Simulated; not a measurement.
**NaNiO2 (R-3m): equation of state with a fit in Python**

Where is the equilibrium volume of NaNiO2 (R-3m), and how stiff is it? Aim: an equation of state with a fit, for NaNiO2 (R-3m), run from a script.

Computed with an electronic-structure code through its Python package. Level of theory: DFT PBEsol+D4, plane waves, PAW.

## (1) The system

The structure is trigonal, space group R-3m (No. 166). The conventional cell has a = 2.945 Å, b = 2.945 Å, c = 15.519 Å, α = 90.00°, β = 90.00°, γ = 120.00°. Na (site symmetry -3m) has 6 O at 2.33 Å as nearest neighbours. Around Ni (site symmetry -3m) lie 6 O at 1.97 Å. O (site symmetry 3m) is surrounded by 3 Ni at 1.97 Å and 3 Na at 2.33 Å.

No structure file is read: the coordinates are typed or built in the script.

## (2) The script

The input, eos_nanio2.py:

```python
"""Energy against volume for NaNiO2, with a fit."""

import dft
import numpy as np

VECTORS = np.array([
    [1.47259192, 0.85020134, 5.17284839],
    [-1.47259192, 0.85020134, 5.17284839],
    [0.0, -1.70040268, 5.17284839],
])
SITES = [
    ("Na", [0.5, 0.5, 0.5], 0.0),
    ("Ni", [0.0, 0.0, 0.0], 1.0),
    ("O", [0.26896567, 0.26896567, 0.26896567], 0.0),
    ("O", [0.73103433, 0.73103433, 0.73103433], 0.0),
]


def build(cell):
    crystal = dft.Crystal(lattice=dft.Lattice.of(cell))
    for symbol, position, moment in SITES:
        crystal = crystal.atom(symbol, position, moment=moment or None)
    return crystal

# scale the volume, keep shape and fractions
volumes, energies, pressures = [], [], []
for scale in np.linspace(0.94, 1.06, 7):
    cell = VECTORS * scale ** (1 / 3)
    calc = (
        build(cell).calculation()
        .functional("pbesol", dispersion="d4")
        .basis(320, xc_grid=2)
        .occupations("gaussian")
        .spin("collinear")
        .initial_density(normalization="atom")
        .scf(max_iterations=60)
        .kpoints(11, 11, 11)
        .stress()
    )
    summary = calc.run().report
    volumes.append(abs(np.linalg.det(cell)) / len(SITES))
    energies.append(summary["free_energy_ev"] / len(SITES))
    pressures.append(np.trace(summary["stress_gpa"]) / 3)
    print(f"V = {volumes[-1]:8.4f} A^3/atom  F = {energies[-1]:.5f} eV/atom  P = {pressures[-1]:8.3f} GPa")

# third-order Birch-Murnaghan: a cubic in V^(-2/3)
x = np.array(volumes) ** (-2 / 3)
poly = np.polynomial.Polynomial.fit(x, energies, 3).convert()
roots = poly.deriv().roots()
x0 = min((r.real for r in roots if abs(r.imag) < 1e-9 and poly.deriv(2)(r.real) > 0), key=lambda r: abs(r - x.mean()))
v0 = x0 ** -1.5
b0 = 4 / 9 * poly.deriv(2)(x0) * v0 ** (-7 / 3) * 160.21766
b1 = 4 + 2 / 3 * x0 * poly.deriv(3)(x0) / poly.deriv(2)(x0)
print(f"V0 = {v0:.4f} A^3/atom, B0 = {b0:.1f} GPa, dB/dP = {b1:.2f}")
```

## (3) The calls as engine input

The package turns the script's settings into the engine's input (first run):

```yaml
crystal:
  lattice:
    - [1.4425305886387774, 0.8328454222753561, 5.067250425335658]
    - [-1.4425305886387774, 0.8328454222753561, 5.067250425335658]
    - [0.0, -1.6656908445507121, 5.067250425335658]
  atoms:
    - { symbol: Na, position: [0.5, 0.5, 0.5] }
    - { symbol: Ni, position: [0.0, 0.0, 0.0], spin: 1.0 }
    - { symbol: O, position: [0.26896567, 0.26896567, 0.26896567] }
    - { symbol: O, position: [0.73103433, 0.73103433, 0.73103433] }
basis:
  ecutwfc: 320.0
  xc_grid: 2
kpoints:
  mp_grid:
    grid: [11, 11, 11]
hamiltonian:
  xc: pbesol
  dispersion: d4
magnetization:
  spin_polarized: true
scf:
  max_iter: 60
  occupations:
    method: gaussian
  initial_density:
    normalization: atom
output:
  stress: true
```

## (4) The run

Command:

```sh
$ python eos_nanio2.py
```

What it wrote:

```text
DeckWarning: basis.ecutwfc = 320 eV is below the records' recommended 420 eV, and the density's cutoff is lower with it unless basis.ecutrho_ratio is high enough to keep the records' density cutoff: compare with a run at a higher cutoff
V =   9.1317 A^3/atom  F = -2100.43190 eV/atom  P =    7.942 GPa
V =   9.3260 A^3/atom  F = -2100.43880 eV/atom  P =    3.893 GPa
V =   9.5203 A^3/atom  F = -2100.44136 eV/atom  P =    0.293 GPa
V =   9.7146 A^3/atom  F = -2100.43919 eV/atom  P =   -2.901 GPa
V =   9.9089 A^3/atom  F = -2100.43447 eV/atom  P =   -5.685 GPa
V =  10.1032 A^3/atom  F = -2100.42613 eV/atom  P =   -8.123 GPa
V =  10.2975 A^3/atom  F = -2100.41493 eV/atom  P =  -10.276 GPa
V0 = 9.5339 A^3/atom, B0 = 160.2 GPa, dB/dP = 5.03
```

(Warnings from the package without file and line.)

Run time: 2.1 min. Hardware: 1 thread of Arm Neoverse V1, shared host; peak memory 0.51 GiB.

## (5) What changed from run to run

The engine's inputs for some of the other runs:

Run 3, against run 1:

```diff
@@ -3,3 +3,3 @@
-    - [1.4425305886387774, 0.8328454222753561, 5.067250425335658]
-    - [-1.4425305886387774, 0.8328454222753561, 5.067250425335658]
-    - [0.0, -1.6656908445507121, 5.067250425335658]
+    - [1.462708454957133, 0.8444951188064947, 5.138130240633395]
+    - [-1.462708454957133, 0.8444951188064947, 5.138130240633395]
+    - [0.0, -1.6889902376129895, 5.138130240633395]
```

Run 4, against run 1:

```diff
@@ -3,3 +3,3 @@
-    - [1.4425305886387774, 0.8328454222753561, 5.067250425335658]
-    - [-1.4425305886387774, 0.8328454222753561, 5.067250425335658]
-    - [0.0, -1.6656908445507121, 5.067250425335658]
+    - [1.47259192, 0.85020134, 5.17284839]
+    - [-1.47259192, 0.85020134, 5.17284839]
+    - [0.0, -1.70040268, 5.17284839]
```

Run 7, against run 1:

```diff
@@ -3,3 +3,3 @@
-    - [1.4425305886387774, 0.8328454222753561, 5.067250425335658]
-    - [-1.4425305886387774, 0.8328454222753561, 5.067250425335658]
-    - [0.0, -1.6656908445507121, 5.067250425335658]
+    - [1.5014736038273504, 0.8668761879045503, 5.274302546890118]
+    - [-1.5014736038273504, 0.8668761879045503, 5.274302546890118]
+    - [0.0, -1.7337523758091007, 5.274302546890118]
```

Lines on the test bed's own set-up are left out of the output.

## (6) The runs side by side

One row for each of the 7 runs:

```tsv
run	volume (Å³/atom)	energy from run 3 (meV/atom)	pressure (GPa)	moment (μB/cell)	SCF cycles	CPU time (s)
1	9.132	9.46	7.94	1.00	14	17
2	9.326	2.57	3.89	1.00	14	17
3	9.520	0.00	0.29	1.00	15	18
4	9.715	2.18	-2.90	1.00	14	17
5	9.909	6.90	-5.69	1.00	14	18
6	10.103	15.23	-8.12	1.00	14	18
7	10.297	26.44	-10.28	1.00	15	19
```

Energies are free energies F = E - TS of the smeared occupations. 

## (7) Summary of results

| quantity | value |
| --- | --- |
| runs compared | 7 |
| range of energy | 26.44 meV/atom |
| lowest point, volume (Å³/atom) | 9.520 |

**Reading.** Runs 1, 2, 3, 4, 5, 6, 7: each has a cutoff under the recommended one, so what rests on them isn't a property of the system. A third-order Birch-Murnaghan fit through the 7 points has its minimum at 9.53 Å³ an atom, 1.9 % below the typed cell, with a bulk modulus of 160 GPa. From that minimum the energy rises by 9.3 meV an atom on the compressed side and 26.2 meV on the expanded side. The cutoff lies under the one recommended for these potentials. Shape and fractional positions are held along the curve, so the bulk modulus is an upper value where they are free to relax. Under the recommended cutoff a pressure can be off by several GPa, even in sign. With one magnetic atom the cell can hold only ferromagnetic order. Pressure is positive in compression. Without a Hubbard U or exact exchange, semilocal functionals often make such 3d compounds metallic or too weakly gapped. This cell is a computed structure, which may not be the phase found in nature.
